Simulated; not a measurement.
# C: relaxing cell and atoms, phonons and elastic constants, part 2 of 2

The task, for C: 3 runs in a chain (relaxing cell and atoms, phonons and elastic constants).

DFT LDA, scalar-relativistic, plane waves, PAW. Earlier steps stand in the parts before.

## (3) Phonons

It takes the final geometry of step 2.

input.yaml

```yaml
crystal:
  lattice:
    - [0.0, 1.7658906482, 1.7658906482]
    - [1.7658906482, 0.0, 1.7658906482]
    - [1.7658906482, 1.7658906482, 0.0]
  atoms:
    - { symbol: C, position: [0.0, 0.0, 0.0] }
    - { symbol: C, position: [0.25, 0.25, 0.25] }
scf:
  occupations: { method: fixed }
output: {}
hamiltonian:
  xc: lda
kpoints:
  mp_grid: { grid: [10, 10, 10] }
phonons:
  method: dfpt
  dielectric: true
  rigid_motions: translations
```

Launch:

```console
$ dft run input.yaml --threads 2 --pin off --max-ram 6144MiB --backend cpu --events-out ev --progress --plain --runs-dir out
```

Output (excerpt; [...] marks lines left out):

```text
[...]
Pseudopotentials: kind: paw
Pseudopotential: C, paw, valence charge 4, recommended cutoff 420 eV (normal), C.paw
Functional definition: SPW92
[...]
Crystal: 2 atoms, lattice volume = 11.013 Å³
Basis set: ecut = 420 eV, 181 PW (Γ), exchange–correlation on 40×40×40 points (8 copies of the dense FFT grid, shifted against one another)
Bands: 8, of which v1, the nominal top of the filled ones, is band 4 counted from 1 (3 counted from 0)
Symmetry: 48 space group operations
k-points: 171 of 1000 (irreducible under 4 space group operations, time reversal used)
[...]
SCF iter   1: F=—  HF=-485.986013 eV  |F-HF|=—  |Δ(HF+E_count)|=         —  Δρ=7.48e-3  dr2=2.29e-3  ethr=1.77e-3  ⟨swp⟩=3.9  Hψ=8141  notcnv=0  defer=273
[...]
NSCF: frozen V_eff on 2 k-points
[...]
    site 0:
         0.00000    0.00000    0.00000
        -0.00000    0.00000    0.00000
         0.00000   -0.00000    0.00000
    site 1:
         0.00000   -0.00000   -0.00000
         0.00000    0.00000   -0.00000
        -0.00000    0.00000    0.00000
  Z* charge neutrality: 4.566e-4 e pre-enforcement
  solved inside a basis spanned on kpoints, on 10×10×10 k-points, its susceptibility summed on 14×14×14: ε∞ is read to err by 1.6e-2, Z* by 4.3e-3 e (field_mesh: kpoints solves on kpoints)
  optical modes at Γ without the LO–TO term, one row a degenerate level:
      ω (cm⁻¹)  modes    IR ((D/Å)²/amu)
       1323.39      3             0.0000
  optical modes at Γ + LO–TO along q̂ = [1.0000, 0.0000, 0.0000]:
      ω (cm⁻¹)  modes    IR ((D/Å)²/amu)
       1323.39      3             0.0000
  optical modes at Γ + LO–TO along q̂ = [0.0000, 1.0000, 0.0000]:
      ω (cm⁻¹)  modes    IR ((D/Å)²/amu)
       1323.39      3             0.0000
  optical modes at Γ + LO–TO along q̂ = [0.0000, 0.0000, 1.0000]:
      ω (cm⁻¹)  modes    IR ((D/Å)²/amu)
       1323.39      3             0.0000
```

Wall time 5.6 s (2 threads of Intel Xeon at 2.30GHz, shared host); peak memory 0.43 GiB.

The optical modes at Γ, the three translations left out and without the macroscopic field of LO modes (i: imaginary):

```tsv
cm⁻¹	THz	modes	IR intensity ((D/Å)²/amu)
1323	39.67	3	0.00
```

Diagonal Born charges in e, distinct sites:

```tsv
atom	Z*xx	Z*yy	Z*zz	mean
C1	0.00	0.00	0.00	0.00
```

## (4) Elastic constants

It takes the final geometry of step 2.

input.yaml, as its differences from that of step 3:

```diff
@@ -10,3 +10,4 @@
   occupations: { method: fixed }
-output: {}
+output:
+  stress: true
 hamiltonian:
@@ -15,5 +16,4 @@
   mp_grid: { grid: [10, 10, 10] }
-phonons:
-  method: dfpt
-  dielectric: true
-  rigid_motions: translations
+elastic:
+  mode: relaxed_ion
+  stencil: two_point
```

Launch:

```console
$ dft run input.yaml --threads 2 --pin off --max-ram 6144MiB --backend cpu --events-out ev --progress --plain --runs-dir out
```

Output (excerpt; [...] marks lines left out):

```text
[...]
[... 3 set-up lines as earlier in the session ...]
[...]
Crystal: 2 atoms, lattice volume = 11.013 Å³
Basis set: ecut = 420 eV, 181 PW (Γ)
Bands: 8, of which v1, the nominal top of the filled ones, is band 4 counted from 1 (3 counted from 0)
[... 2 set-up lines as earlier in the session ...]
k-points: 47 of 1000
[...]
SCF iter   1: F=—  HF=-485.986002 eV  |F-HF|=—  |Δ(HF+E_count)|=         —  Δρ=7.48e-3  dr2=2.29e-3  ethr=1.77e-3  ⟨swp⟩=3.9  Hψ=2235  notcnv=0  defer=71
[...]
relax step   1: F+E_penalty+E_count = -485.98511758 eV  Δ(F+E_penalty+E_count) = +0.000e0 eV  max|allowed force component| = 8.202e-3 eV/Å  Δτ_max = 0.0000 Å  (6 SCF iters, accepted)
[...]
  moduli (Voigt/Reuss/Hill, GPa): K = 467.05/467.05/467.05   G = 546.95/540.79/543.87   E = 1175.37   ν = 0.081
  mechanically stable: yes (min eigenvalue of sym C = 593.34 GPa)
  strain η (Voigt 11):  stress-route row diagonal C_11 = 1103.53 GPa, energy-path curvature d²(F+E_count+ΔE)/dδ²/Ω₀ = 1106.45 GPa
         δ    σ_11 (GPa)             F (eV)   n_scf  n_hpsi   n_pw
    -2.000e-3      -2.2021        -485.9850171       7   15962    222   relax 0 steps, max|allowed force component| 1.80e-16 eV/Å
     2.000e-3       2.2120        -485.9850647       4   10833    228   relax 0 steps, max|allowed force component| 1.94e-16 eV/Å
  strain η (Voigt 23):  stress-route row diagonal C_44 = 593.34 GPa, energy-path curvature d²(F+E_count+ΔE)/dδ²/Ω₀ = 595.24 GPa
         δ    σ_23 (GPa)             F (eV)   n_scf  n_hpsi   n_pw
    -2.000e-3      -1.1867        -485.9851184       2   14661    228   relax 3 steps, max|allowed force component| 2.69e-7 eV/Å
     2.000e-3       1.1867        -485.9851184       2   14629    228   relax 2 steps, max|allowed force component| 3.58e-7 eV/Å
```

Wall time 3.1 s (2 threads of Intel Xeon at 2.30GHz, shared host); peak memory 0.33 GiB.

Derived from the tensor and the density, 3.622 g/cm³, with v_l = √((B+4G/3)/ρ), v_t = √(G/ρ), v_m = [(2/v_t³+1/v_l³)/3]^(−1/3) and Θ = (ħ/k_B)·v_m·(6π²n/V)^(1/3):

| quantity | value |
| --- | --- |
| bulk modulus B | 467.0 GPa |
| shear modulus G | 543.9 GPa |
| B/G | 0.86 |
| universal anisotropy index | 0.06 |
| sound speeds v_l, v_t | 18143, 12254 m/s |
| Debye temperature Θ | 2255 K |

Young's modulus by Cartesian direction:

```tsv
direction	E (GPa)
(1, 0, 0)	1068
(0, 1, 0)	1068
(0, 0, 1)	1068
(1, 1, 0)	1199
(1, 0, 1)	1199
(0, 1, 1)	1199
(1, 1, 1)	1250
```

## (5) Summary of results

What follows sums up all 2 parts.

| step | volume (Å³/atom) | pressure (GPa) | energy (eV) | gap on the mesh (eV) | time |
| --- | --- | --- | --- | --- | --- |
| 2 | 5.51 | 0.0 | -485.985 | 4.21 | 2.2 s |

| quantity | value |
| --- | --- |
| relaxed cell, step 2 (conventional) | a = 3.532 Å, b = 3.532 Å, c = 3.532 Å, α = 90.00°, β = 90.00°, γ = 90.00° |
| optical modes at Γ | 1323 cm⁻¹ |
| ε∞, principal values | 5.77 |
| ε0 with the ions free | 5.8 |
| mean Born charges | C +0.00 e |
| C11, C12, C44 (relaxed-ion) | 1104, 149, 593 GPa |
| B, G, E (Hill) (relaxed-ion) | 467, 544, 1175 GPa |
| Poisson ratio (relaxed-ion) | 0.08 |
| Debye temperature | 2255 K |

In words: No zone-centre mode is imaginary. That tests stability at Γ alone. The ions give 0 % of the static dielectric constant. Measured lines, each beside the nearest calculated frequency (matched by position alone): 1331 measured, 1323 calculated cm⁻¹; the first is 1330.6 cm⁻¹ (300 K; “Orientation Dependence of Cathodoluminescence and Photoluminescence Spectroscopy of Defects in Chemical-Vapor-Deposited Diamond Microcrystal”, 2020, pmc:7730111). It is stable against strain: the least eigenvalue of C is 593 GPa. By Pugh's rule of thumb B/G = 0.86 (under 1.75) points to a brittle solid; Young's modulus ranges from about 1068 to 1250 GPa with direction. Against the measured bulk modulus of C, 444.8 GPa (quoted in “Equation of state of cubic boron nitride at high pressures and temperatures”, 2007, arxiv:cond-mat/0702656), the calculated 467 GPa is off by +5.0 %. 3 values of this kind are on record (442 to 444.8 GPa); this one was drawn at random among those near their median, those with a stated uncertainty first. The run is for a static lattice at zero temperature. Against the measured lattice constant a of C, 3.567 Å (powder; quoted in “Characterization of the Materials Synthesized by High Pressure-High Temperature Treatment of a Polymer Derived t-BC2N Ceramic”, 2011, pmc:5448883), the calculated 3.532 Å is off by -1.0 %. That is the cell relaxed with LDA, without thermal expansion or zero-point motion.

The gaps are Kohn-Sham values of a semilocal functional, not quasiparticle or optical gaps. Such gaps usually fall short of the measured ones.
